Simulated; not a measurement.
# TaReTe4: a trial structure relaxed

Where does this trial cell of TaReTe4 go when cell and atoms are let free?

Method: DFT PBE, scalar-relativistic, plane waves, PAW.

1 further run of the same task is left out (set aside as unsound or not needed).

## Step 1: The starting structure

It takes space group Amm2 (No. 38, orthorhombic). Conventional cell: a = 4.191 Å, b = 8.650 Å, c = 8.796 Å, α = 90.00°, β = 90.00°, γ = 90.00°. Around Ta (site symmetry mm2) lie 6 Te at 2.76 to 3.09 Å. Re (site symmetry mm2) has 6 Te at 2.30 to 2.89 Å in its first shell of neighbours. Te (site symmetry mm2) is surrounded by 2 Re at 2.30 Å and 1 Te at 2.95 Å and 1 Ta at 3.09 Å. Te (site symmetry m) is surrounded by 1 Re at 2.40 Å and 2 Ta at 2.88 Å. Te (site symmetry mm2) is surrounded by 1 Ta at 2.76 Å and 2 Re at 2.89 Å and 1 Te at 2.95 Å.

As a file:

```xyz
6
Lattice="4.1907 0.0000 0.0000 0.0000 4.3250 4.3982 0.0000 -4.3250 4.3982" Properties=species:S:1:pos:R:3 pbc="T T T"
Ta    2.0953    0.0000    0.0425
Re    0.0000    0.0000    4.7879
Te    2.0953    0.0000    5.7479
Te    0.0000   -2.3542    4.3061
Te    0.0000    2.3542    4.3061
Te    2.0953    0.0000    2.8007
```

A structure generator made this guess: MnCoO4 type (Cmmm) distorted into a subgroup (Amm2, No. 38). Its size is a rough estimate.

## Step 2: A first look at the guess

input.yaml reads:

```yaml
crystal:
  lattice:
    - [4.19066755, 0.0, 0.0]
    - [0.0, 4.32502078, 4.39821178]
    - [0.0, -4.32502078, 4.39821178]
  atoms:
    - { symbol: Ta, position: [0.5, 0.00483198, 0.00483198] }
    - { symbol: Re, position: [0.0, 0.54429898, 0.54429898] }
    - { symbol: Te, position: [0.5, 0.6534304, 0.6534304] }
    - { symbol: Te, position: [0.0, 0.2173671, 0.76167907] }
    - { symbol: Te, position: [0.0, 0.76167907, 0.2173671] }
    - { symbol: Te, position: [0.5, 0.31839247, 0.31839247] }
basis:
  ecutwfc: 420
kpoints:
  mp_grid: { grid: [4, 4, 4] }
hamiltonian:
  xc: pbe
scf:
  occupations: { method: gaussian, width: 0.1 }
  lower_state_search: "off"
output:
  forces: true
  stress: true
  eigenvalues: true
```

Started as:

```sh
dft run input.yaml --threads 1 --pin off --max-ram 2560MiB --backend cpu --events-out ev --progress --plain --runs-dir out
```

Standard output, shortened:

```text
Warning: RAYON_NUM_THREADS=1 ignored (pool sized by the plan → 1); use --threads N
[...]
Pseudopotentials: kind: paw
Pseudopotential: Ta, paw, valence charge 13, recommended cutoff 420 eV (normal), Ta.paw
Pseudopotential: Re, paw, valence charge 15, recommended cutoff 420 eV (normal), Re.paw
Pseudopotential: Te, paw, valence charge 16, recommended cutoff 420 eV (normal), Te.paw
Functional definition: PBE
[...]
Crystal: 6 atoms, lattice volume = 159.433 Å³
Basis set: ecut = 420 eV, 3103 PW (Γ), exchange–correlation on 60×90×90 points (8 copies of the dense FFT grid, shifted against one another)
Bands: 56, of which v1, the nominal top of the filled ones, is band 46 counted from 1 (45 counted from 0)
[...]
SCF converged after 8 iterations
Free energy (F): -48715.221772 eV
[...]
E sigma→0 (E₀):  -48715.207849 eV
Entropy (-TS):   -0.027847 eV (-4.641 meV/atom)
Fermi energy:    12.253537 eV
[...]
--- Forces (eV/Å), atoms counted from 1 ---
  atom   1  Ta    -0.00000000     0.00000000     0.03182065
  atom   2  Re    -0.00000000     0.00000000    -5.31698464
  atom   3  Te     0.00000000     0.00000000     8.78805043
  atom   4  Te    -0.00000000    -5.63437403    -0.80517908
  atom   5  Te    -0.00000000     5.63437403    -0.80517908
  atom   6  Te    -0.00000000     0.00000000    -1.89251967
[...]
--- Stress (GPa, compression-positive) ---
       17.360955       0.000000       0.000000
        0.000000      19.810379       0.000000
        0.000000       0.000000       8.901345
  P = ⅓ Tr σ = 15.3576 GPa (153.576 kbar)
--- Band table (eV; the first three rows and the last of 21) ---
[...]
```

Wall time 30 s (1 thread of Intel Xeon at 2.50GHz (Skylake/Cascade Lake), shared host); peak memory 0.48 GiB.

The probe gives pressure 15.4 GPa, largest force 8.79 eV/Å, gap on this mesh none (metal). A cheap, loose relaxation comes first.

## Step 3: A loose first relaxation

input.yaml: that of step 2 with these lines changed.

```diff
@@ -25 +25,6 @@
   eigenvalues: true
+relax:
+  adjacent_minimum: "off"
+  f_tol: 0.04
+  max_steps: 70
+  cell: { stress_tol: 0.4 }
```

Started as:

```sh
dft run input.yaml --threads 1 --pin off --max-ram 2560MiB --backend cpu --events-out ev --progress --plain --runs-dir out
```

Standard output:

```text
Warning: RAYON_NUM_THREADS=1 ignored (pool sized by the plan → 1); use --threads N
Engine: dft, x86_64-unknown-linux-gnu
[... 5 set-up lines as earlier in the session ...]
  parameter kappa = 0.804
  parameter beta = 0.06672455060314922
  exchange = pbe_x(kappa = kappa, mu = beta*pi^2/3)
  correlation = pbe_c(beta = beta)
Crystal: 6 atoms, lattice volume = 159.433 Å³
Basis set: ecut = 420 eV, 3103 PW (Γ), exchange–correlation on 60×90×90 points (8 copies of the dense FFT grid, shifted against one another)
Bands: 56, of which v1, the nominal top of the filled ones, is band 46 counted from 1 (45 counted from 0)
Symmetry: 4 space group operations
Space group: Amm2 (ITA 38), of the structure as read, at distance tolerance 5.4e-5 Å
k-points: 21 of 64 (time reversal used)
Non-local potential: Ta, projectors of the file, l = 0: 3, l = 1: 2, l = 2: 2, l = 3: 1
Non-local potential: Re, projectors of the file, l = 0: 3, l = 1: 2, l = 2: 2, l = 3: 1
Non-local potential: Te, projectors of the file, l = 0: 2, l = 1: 2, l = 2: 2, l = 3: 2
PAW form: soft (Blöchl's): semilocal exchange-correlation on the pseudo side does not see the compensation charge
PAW one-centre angular grid: Ta, 590 points (default); XC on 64 Gauss nodes
PAW one-centre angular grid: Re, 590 points (default); XC on 64 Gauss nodes
PAW one-centre angular grid: Te, 590 points (default); XC on 64 Gauss nodes
Initial density: superposition of atomic densities (neutral atoms: chi_scale 0, normalization atom), corrected by the library's trained network
Initial wavefunctions: pseudopotential atomic-orbital guess
Functional: x = pbe(κ = 0.804, μ = 0.2195149727645171), c = pbe(β = 0.06672455060314922)
SCF iter   1: F=—  HF=-48715.249218 eV  |F-HF|=—  |Δ(HF+E_count)|=         —  Δρ=8.25e-3  dr2=2.52e-1  ethr=1.77e-3  ⟨swp⟩=7.1  Hψ=4672  notcnv=0  defer=1
preconditioner: auto → LDOS  [metal: Δε(μ)=0.034 eV  Ē_g=7.693 eV  σ=0.100 eV  W_gap=0.19  n_scr=38 (ndim 8)  ℏωp=17.6 eV  f_vac=0.012  D(μ)=5.39/eV (n_scr^D=38)  β→1.0]
SCF iter   2: F=—  HF=-48715.226486 eV  |F-HF|=—  |Δ(HF+E_count)|=   2.27e-2  Δρ=3.15e-3  dr2=1.89e-2  ethr=2.74e-4  ⟨swp⟩=2.1  Hψ=1785  notcnv=0  defer=49
SCF iter   3: F=—  HF=-48715.222894 eV  |F-HF|=—  |Δ(HF+E_count)|=   3.59e-3  Δρ=1.38e-3  dr2=6.31e-3  ethr=2.05e-5  ⟨swp⟩=2.0  Hψ=2059  notcnv=0  defer=49
SCF iter   4: F=—  HF=-48715.221917 eV  |F-HF|=—  |Δ(HF+E_count)|=   9.77e-4  Δρ=5.51e-4  dr2=8.65e-4  ethr=6.85e-6  ⟨swp⟩=2.0  Hψ=1854  notcnv=0  defer=49
SCF iter   5: F=—  HF=-48715.221797 eV  |F-HF|=—  |Δ(HF+E_count)|=   1.20e-4  Δρ=1.54e-4  dr2=9.82e-5  ethr=9.40e-7  ⟨swp⟩=1.9  Hψ=1212  notcnv=0  defer=49
SCF iter   6: F=—  HF=-48715.221772 eV  |F-HF|=—  |Δ(HF+E_count)|=   2.44e-5  Δρ=3.84e-5  dr2=3.30e-6  ethr=1.07e-7  ⟨swp⟩=2.0  Hψ=1328  notcnv=0  defer=48
SCF iter   7: F=—  HF=-48715.221772 eV  |F-HF|=—  |Δ(HF+E_count)|=   3.93e-8  Δρ=1.32e-5  dr2=5.78e-7  ethr=3.59e-9  ⟨swp⟩=2.0  Hψ=1974  notcnv=0  defer=48
SCF iter   8: F=-48715.221772 eV  HF=-48715.221772 eV  |F-HF|=9.95e-9  |Δ(HF+E_count)|=   8.18e-8  Δρ=4.20e-6  dr2=3.53e-8  ethr=1.09e-10  ⟨swp⟩=9.4  Hψ=5637  notcnv=0
SCF 1 converged in 8 iterations: F = -48715.221772 eV  dr2 = 3.53e-8
relax step   1: F+E_penalty+E_count = -48715.22177234 eV  Δ(F+E_penalty+E_count) = +0.000e0 eV  max|allowed force component| = 8.788e0 eV/Å  Δτ_max = 0.0000 Å  P = +15.358 GPa  Ω = 159.433 Å³  (8 SCF iters, dr2 threshold 1.00e-7 eV, accepted)
Crystal: 6 atoms, lattice volume = 164.604 Å³
Basis set: ecut = 420 eV, 3235 PW (Γ), exchange–correlation on 60×90×90 points (8 copies of the dense FFT grid, shifted against one another)
Initial density: handed on by an earlier stage of this run
Initial wavefunctions: those handed on with the density
iter 1 solved again at ethr=7.40e-4 eV; its pass at ethr=3.10e-3 eV (dr2=6.81e-1 eV) is discarded
SCF iter   1: F=—  HF=-48718.360778 eV  |F-HF|=—  |Δ(HF+E_count)|=         —  Δρ=1.55e-2  dr2=6.72e-1  ethr=7.40e-4  ⟨swp⟩=1.2  Hψ=6419  notcnv=0
preconditioner: auto → LDOS  [insulator: Δε(μ)=0.105 eV  Ē_g=7.479 eV  σ=0.100 eV  W_gap=0.51  n_scr=38 (ndim 8)  ℏωp=17.4 eV  f_vac=0.015  D(μ)=4.24/eV (n_scr^D=30)  ε∞_Penn≈6.4  β→1.0]
SCF iter   2: F=—  HF=-48718.289571 eV  |F-HF|=—  |Δ(HF+E_count)|=   7.12e-2  Δρ=9.25e-3  dr2=1.37e-1  ethr=7.30e-4  ⟨swp⟩=3.0  Hψ=2425  notcnv=0
SCF iter   3: F=—  HF=-48718.260120 eV  |F-HF|=—  |Δ(HF+E_count)|=   2.95e-2  Δρ=2.28e-3  dr2=1.24e-2  ethr=1.49e-4  ⟨swp⟩=2.0  Hψ=2423  notcnv=0  defer=42
SCF iter   4: F=—  HF=-48718.257573 eV  |F-HF|=—  |Δ(HF+E_count)|=   2.55e-3  Δρ=5.80e-4  dr2=1.24e-3  ethr=1.35e-5  ⟨swp⟩=2.0  Hψ=2006  notcnv=0  defer=42
SCF iter   5: F=—  HF=-48718.257458 eV  |F-HF|=—  |Δ(HF+E_count)|=   1.15e-4  Δρ=1.66e-4  dr2=3.06e-5  ethr=1.35e-6  ⟨swp⟩=2.3  Hψ=1630  notcnv=0  defer=42
SCF iter   6: F=—  HF=-48718.257456 eV  |F-HF|=—  |Δ(HF+E_count)|=   2.28e-6  Δρ=4.49e-5  dr2=5.98e-6  ethr=3.32e-8  ⟨swp⟩=2.0  Hψ=1667  notcnv=0  defer=42
SCF iter   7: F=-48718.257456 eV  HF=-48718.257456 eV  |F-HF|=3.10e-7  |Δ(HF+E_count)|=   1.99e-7  Δρ=1.23e-5  dr2=4.34e-7  ethr=6.52e-10  ⟨swp⟩=8.4  Hψ=5256  notcnv=0
SCF 2 converged in 7 iterations: F = -48718.257456 eV  dr2 = 4.34e-7
relax step   2: F+E_penalty+E_count = -48718.25745585 eV  Δ(F+E_penalty+E_count) = -3.036e0 eV  max|allowed force component| = 3.610e0 eV/Å  Δτ_max = 0.1949 Å  P = +4.228 GPa  Ω = 164.604 Å³  energy of the carried Pulay correction = -1.379e-3 eV  (7 SCF iters, dr2 threshold 6.00e-7 eV, accepted)
Crystal: 6 atoms, lattice volume = 167.070 Å³
Basis set: ecut = 420 eV, 3289 PW (Γ), exchange–correlation on 60×90×90 points (8 copies of the dense FFT grid, shifted against one another)
iter 1 solved again at ethr=6.02e-4 eV; its pass at ethr=3.10e-3 eV (dr2=5.54e-1 eV) is discarded
SCF iter   1: F=—  HF=-48719.282711 eV  |F-HF|=—  |Δ(HF+E_count)|=         —  Δρ=1.64e-2  dr2=5.47e-1  ethr=6.02e-4  ⟨swp⟩=1.0  Hψ=6294  notcnv=0
preconditioner: auto → LDOS  [metal: Δε(μ)=0.025 eV  Ē_g=7.379 eV  σ=0.100 eV  W_gap=0.14  n_scr=38 (ndim 8)  ℏωp=17.2 eV  f_vac=0.027  D(μ)=6.27/eV (n_scr^D=46)  β→1.0]
SCF iter   2: F=—  HF=-48719.228720 eV  |F-HF|=—  |Δ(HF+E_count)|=   5.40e-2  Δρ=7.13e-3  dr2=7.30e-2  ethr=5.95e-4  ⟨swp⟩=3.0  Hψ=2364  notcnv=0
SCF iter   3: F=—  HF=-48719.214664 eV  |F-HF|=—  |Δ(HF+E_count)|=   1.41e-2  Δρ=2.88e-3  dr2=2.05e-2  ethr=7.94e-5  ⟨swp⟩=2.0  Hψ=2357  notcnv=0  defer=7
SCF iter   4: F=—  HF=-48719.210740 eV  |F-HF|=—  |Δ(HF+E_count)|=   3.92e-3  Δρ=1.00e-3  dr2=4.09e-3  ethr=2.23e-5  ⟨swp⟩=2.4  Hψ=1791  notcnv=0  defer=7
SCF iter   5: F=—  HF=-48719.210334 eV  |F-HF|=—  |Δ(HF+E_count)|=   4.06e-4  Δρ=2.92e-4  dr2=2.55e-4  ethr=4.45e-6  ⟨swp⟩=1.7  Hψ=1194  notcnv=0  defer=7
SCF iter   6: F=—  HF=-48719.210339 eV  |F-HF|=—  |Δ(HF+E_count)|=   4.47e-6  Δρ=7.65e-5  dr2=3.06e-5  ethr=2.77e-7  ⟨swp⟩=2.0  Hψ=1695  notcnv=0  defer=7
SCF iter   7: F=—  HF=-48719.210337 eV  |F-HF|=—  |Δ(HF+E_count)|=   1.70e-6  Δρ=1.93e-5  dr2=6.79e-7  ethr=3.33e-8  ⟨swp⟩=1.1  Hψ=1152  notcnv=0  defer=7
SCF iter   8: F=-48719.210337 eV  HF=-48719.210337 eV  |F-HF|=3.35e-8  |Δ(HF+E_count)|=   1.20e-7  Δρ=6.02e-6  dr2=6.23e-8  ethr=6.52e-10  ⟨swp⟩=8.5  Hψ=4852  notcnv=0
SCF 3 converged in 8 iterations: F = -48719.210337 eV  dr2 = 6.23e-8
relax step   3: F+E_penalty+E_count = -48719.21033691 eV  Δ(F+E_penalty+E_count) = -9.529e-1 eV  max|allowed force component| = 7.129e-1 eV/Å  Δτ_max = 0.1947 Å  P = +0.494 GPa  Ω = 167.070 Å³  energy of the carried Pulay correction = -2.021e-3 eV  (8 SCF iters, dr2 threshold 6.00e-7 eV, accepted)
[... 12 lines left out ...]
relax step   4: F+E_penalty+E_count = -48719.27107058 eV  Δ(F+E_penalty+E_count) = -6.073e-2 eV  max|allowed force component| = 5.081e-1 eV/Å  Δτ_max = 0.0380 Å  P = -0.299 GPa  Ω = 168.196 Å³  energy of the carried Pulay correction = -2.311e-3 eV  (7 SCF iters, dr2 threshold 6.00e-7 eV, accepted)
[... 12 lines left out ...]
relax step   5: F+E_penalty+E_count = -48719.29037289 eV  Δ(F+E_penalty+E_count) = -1.930e-2 eV  max|allowed force component| = 1.522e-1 eV/Å  Δτ_max = 0.0552 Å  P = +0.584 GPa  Ω = 166.933 Å³  energy of the carried Pulay correction = -1.986e-3 eV  (7 SCF iters, dr2 threshold 6.00e-7 eV, accepted)
[... 11 lines left out ...]
relax step   6: F+E_penalty+E_count = -48719.29385289 eV  Δ(F+E_penalty+E_count) = -3.480e-3 eV  max|allowed force component| = 1.117e-2 eV/Å  Δτ_max = 0.0104 Å  P = +0.059 GPa  Ω = 167.796 Å³  energy of the carried Pulay correction = -2.208e-3 eV  (6 SCF iters, dr2 threshold 6.00e-7 eV, accepted)
Basis set: ecut = 420 eV, 3293 PW (Γ), exchange–correlation on 54×90×90 points (8 copies of the dense FFT grid, shifted against one another)
Initial wavefunctions: pseudopotential atomic-orbital guess (no wavefunctions were taken with the density)
iter 1 solved again at ethr=3.08e-7 eV; its pass at ethr=3.10e-3 eV (dr2=2.83e-4 eV) is discarded
SCF iter   1: F=—  HF=-48719.293872 eV  |F-HF|=—  |Δ(HF+E_count)|=         —  Δρ=3.66e-4  dr2=7.81e-6  ethr=3.08e-7  ⟨swp⟩=3.9  Hψ=7336  notcnv=0
preconditioner: auto → LDOS  [metal: Δε(μ)=0.037 eV  Ē_g=7.381 eV  σ=0.100 eV  W_gap=0.20  n_scr=38 (ndim 8)  ℏωp=17.2 eV  f_vac=0.034  D(μ)=7.51/eV (n_scr^D=66)  β→1.0]
SCF iter   2: F=—  HF=-48719.296500 eV  |F-HF|=—  |Δ(HF+E_count)|=   2.63e-3  Δρ=2.18e-5  dr2=7.33e-7  ethr=8.49e-9  ⟨swp⟩=2.2  Hψ=2161  notcnv=0
SCF iter   3: F=—  HF=-48719.296500 eV  |F-HF|=—  |Δ(HF+E_count)|=   1.82e-7  Δρ=8.94e-6  dr2=1.25e-7  ethr=7.96e-10  ⟨swp⟩=2.0  Hψ=2144  notcnv=0
SCF iter   4: F=—  HF=-48719.296500 eV  |F-HF|=—  |Δ(HF+E_count)|=   7.02e-8  Δρ=1.72e-6  dr2=8.49e-9  ethr=1.36e-10  ⟨swp⟩=2.0  Hψ=2056  notcnv=0
SCF iter   5: F=-48719.296500 eV  HF=-48719.296500 eV  |F-HF|=1.54e-9  |Δ(HF+E_count)|=   4.42e-9  Δρ=1.15e-6  dr2=2.51e-9  ethr=4.17e-12  ⟨swp⟩=7.0  Hψ=4447  notcnv=0
SCF 7 converged in 5 iterations: F = -48719.296500 eV  dr2 = 2.51e-9
relax step   7: F+E_penalty+E_count = -48719.29650019 eV  Δ(F+E_penalty+E_count) = -2.647e-3 eV  max|allowed force component| = 1.140e-2 eV/Å  Δτ_max = 0.0000 Å  P = +0.060 GPa  Ω = 167.796 Å³  stress off target by 8.60e-2 GPa  SCF on the basis re-selected at this cell (its energy is not comparable with the rows above)  (5 SCF iters)
basis re-selected at this cell: Δ(F+E_penalty+E_count) = -2.647e-3 eV, ΔP = +0.001 GPa vs the last step (what re-selecting the basis moved, of the pressure what is left beyond the Pulay correction that the steps carried, after the strain that the cell walked since its last selection, with what the two solves' SCF thresholds leave and, on support functions, any second-order correction that the steps lacked; it is no measure of the basis error at this ecutwfc). The dense FFT grid was sized anew with the basis: this SCF ran on 27×45×45 points, the steps before it on 30×45×45, so part of this shift can come from that change (see relax.cell in the input reference). This SCF's stress stands 8.60e-2 GPa from its target on what of the cell is left free (relax.cell.stress_tol is 4.00e-1 GPa) and its largest allowed force component is 1.14e-2 eV/Å (relax.f_tol is 4.00e-2 eV/Å): within both
SCF converged after 5 iterations
Free energy (F): -48719.296500 eV
Harris-Foulkes:  -48719.296500 eV  (|F-HF|=1.54e-9)
Internal energy: -48719.258938 eV  (E = F + TS)
E sigma→0 (E₀):  -48719.277719 eV
Entropy (-TS):   -0.037562 eV (-6.260 meV/atom)
Fermi energy:    11.151277 eV
--- Per-component energies (eV) ---
  E_band       = -1379.456164
  E_kinetic    = 1627.200749
  E_local      = -7350.862488  (includes V_loc(G=0)·N_el)
  E_nonlocal   = -1173.683847
  E_hartree    = 4110.073469
  E_xc         = -1116.373884
  E_vxc        = -920.945157  (∫ρ·V_xc dr)
  E_paw        = -35708.708004  (= ΣΔE_a)
  E_vpaw       = -1781.312393  (= ΣTr[D̂ρ^β])
  E_aug_tail   = -0.000610  (compensation charges beyond the density's cutoff)
  E_ewald      = -9106.904323
  E_smearing   = -0.037562  (= −TS)
  E_closure    = -0.000000  (closes the sum)
  Σ components = -48719.296500   (vs F -48719.296500, Δ=0.00e0)
--- Forces (eV/Å), atoms counted from 1 ---
  atom   1  Ta    -0.00000000     0.00000000     0.00045354
  atom   2  Re     0.00000000    -0.00000000    -0.00163752
  atom   3  Te     0.00000000    -0.00000000    -0.01139418
  atom   4  Te    -0.00000000    -0.00156061     0.00072120
  atom   5  Te    -0.00000000     0.00156061     0.00072120
  atom   6  Te    -0.00000000     0.00000000     0.01115742
  max |Σ_I F_I| component: 2.17e-5 eV/Å
--- Stress (GPa, compression-positive) ---
        0.016322       0.000000       0.000000
        0.000000       0.086039       0.000000
        0.000000       0.000000       0.077720
  P = ⅓ Tr σ = 0.0600 GPa (0.600 kbar)
--- Band table (eV; the first three rows and the last of 21) ---
  k-point 0: bands = ["-68.5005", "-57.4589", "-30.5981", "-30.4162", "-30.3510", "-25.8441", "-25.8402", "-25.8374", "-25.8214", "-25.8198", "-25.8146", "-25.8073", "-25.8052", "-25.7942", "-25.7940", "-25.7936", "-25.7919", "-25.7800", "-25.7779", "-25.7765", "-25.7754", "-25.7721", "-25.7635", "-25.7617", "-25.7552", "-24.0107", "-23.9589", "-23.8553", "-1.7824", "0.0312", "0.0479", "0.1822", "4.5051", "6.2642", "6.4596", "7.5167", "7.6239", "7.9683", "8.0427", "9.0860", "9.7584", "10.2066", "10.2738", "10.3040", "11.1688", "11.3351", "11.3953", "11.4921", "12.0016", "12.6681", "12.9590", "14.0323", "15.4463", "15.4954", "15.6672", "15.7412"]
  k-point 1: bands = ["-68.5005", "-57.4589", "-30.5981", "-30.4162", "-30.3510", "-25.8440", "-25.8405", "-25.8370", "-25.8225", "-25.8195", "-25.8142", "-25.8110", "-25.8009", "-25.7954", "-25.7941", "-25.7938", "-25.7905", "-25.7801", "-25.7781", "-25.7767", "-25.7755", "-25.7723", "-25.7679", "-25.7570", "-25.7551", "-24.0107", "-23.9590", "-23.8553", "-1.6099", "-0.4390", "0.1315", "0.2341", "4.9666", "6.3504", "6.6132", "7.4460", "7.5259", "7.9546", "8.0820", "9.0815", "9.4112", "9.8720", "10.0108", "10.3703", "11.0352", "11.0439", "11.2450", "11.7402", "11.8874", "12.7874", "13.5324", "14.5014", "14.8570", "15.2601", "16.0094", "16.2900"]
  k-point 2: bands = ["-68.5005", "-57.4589", "-30.5982", "-30.4162", "-30.3510", "-25.8439", "-25.8408", "-25.8365", "-25.8235", "-25.8194", "-25.8138", "-25.8125", "-25.7986", "-25.7966", "-25.7940", "-25.7937", "-25.7897", "-25.7801", "-25.7784", "-25.7768", "-25.7757", "-25.7724", "-25.7700", "-25.7550", "-25.7546", "-24.0107", "-23.9590", "-23.8553", "-1.2207", "-0.9958", "0.1728", "0.2162", "5.7700", "5.8058", "7.3512", "7.5343", "7.5908", "7.8555", "8.0933", "8.1210", "9.1741", "9.6155", "10.0602", "10.3418", "10.7243", "11.0891", "11.3664", "11.7128", "11.9927", "12.5947", "14.6232", "14.6233", "14.9330", "15.4288", "15.6396", "15.8559"]
  k-point 20: bands = ["-68.5004", "-57.4585", "-30.5975", "-30.4180", "-30.3576", "-25.8530", "-25.8366", "-25.8340", "-25.8199", "-25.8199", "-25.8146", "-25.8090", "-25.7999", "-25.7959", "-25.7955", "-25.7878", "-25.7839", "-25.7801", "-25.7773", "-25.7772", "-25.7762", "-25.7748", "-25.7612", "-25.7589", "-25.7585", "-24.0623", "-23.9568", "-23.8340", "-0.0702", "-0.0635", "0.0277", "0.1149", "5.1484", "5.4003", "6.1704", "6.3896", "7.4216", "7.8430", "7.9930", "8.0550", "9.0514", "9.6090", "10.0006", "10.3178", "10.8167", "11.2498", "11.5626", "11.7554", "11.8206", "12.1191", "13.4020", "14.0803", "14.4085", "14.8265", "15.0748", "15.1280"]
--- Relaxed structure (6 steps of the walk, 6 accepted, 1 SCFs on fresh bases) ---
  F+E_penalty+E_count = -48719.29650019 eV   max|allowed force component| = 1.140e-2 eV/Å   (the final SCF, on the basis selected at the relaxed cell)
  cell:  # Å, volume = 167.7956 Å³
    - [3.9850051437207283, 1.5837926354136683e-33, -7.775198900027516e-18]
    - [-8.16026825939559e-18, 4.611850753735621, 4.565058911828599]
    - [-8.160268259395592e-18, -4.611850753735621, 4.565058911828599]
  atoms:
    - { symbol: Ta, position: [0.5, 4.9180608833707096e-5, 4.9180608833707096e-5] }
    - { symbol: Re, position: [-1.546592428277025e-17, 0.5000552771467851, 0.5000552771467851] }
    - { symbol: Te, position: [0.5, 0.6946412754128795, 0.6946412754128795] }
    - { symbol: Te, position: [3.640082040462728e-18, 0.20832476515732673, 0.7915479271008967] }
    - { symbol: Te, position: [3.640082040462728e-18, 0.7915479271008967, 0.20832476515732673] }
    - { symbol: Te, position: [0.5, 0.3053815745732783, 0.3053815745732783] }
```

Wall time 3.8 min (1 thread of Intel Xeon at 2.50GHz (Skylake/Cascade Lake), shared host); peak memory 0.51 GiB.

Step by step:

```
step  E - E(step 1) (eV/cell)  largest force component (eV/Å)  pressure (GPa)  volume (Å³)
   1                   0.0000                          8.7880           15.36       159.43
   2                  -3.0357                          3.6096            4.23       164.60
   3                  -3.9886                          0.7129            0.49       167.07
   4                  -4.0493                          0.5081           -0.30       168.20
   5                  -4.0686                          0.1522            0.58       166.93
   6                  -4.0721                          0.0112            0.06       167.80
   7                  -4.0747                          0.0114            0.06       167.80
```

Step 1 is the start. Step 7 repeats the geometry before it on a plane-wave basis chosen anew for that cell, so its energy need not be comparable with the rows above.

Lengths and angles in the start's conventional setting:

|  | before | after | change |
| --- | --- | --- | --- |
| a (Å) | 4.191 | 3.985 | -4.9 % |
| b (Å) | 8.650 | 9.224 | +6.6 % |
| c (Å) | 8.796 | 9.130 | +3.8 % |
| volume (Å³/atom) | 26.57 | 27.97 | +5.2 % |
| shortest distance (Å) | 2.305 | 2.670 | +15.8 % |
| space group (0.01 Å) | Amm2 | Cmmm | changed |

The run keeps the 4 symmetry operations of the start, so it could not have lowered the symmetry.

(Part 1 of 3 ends here.)
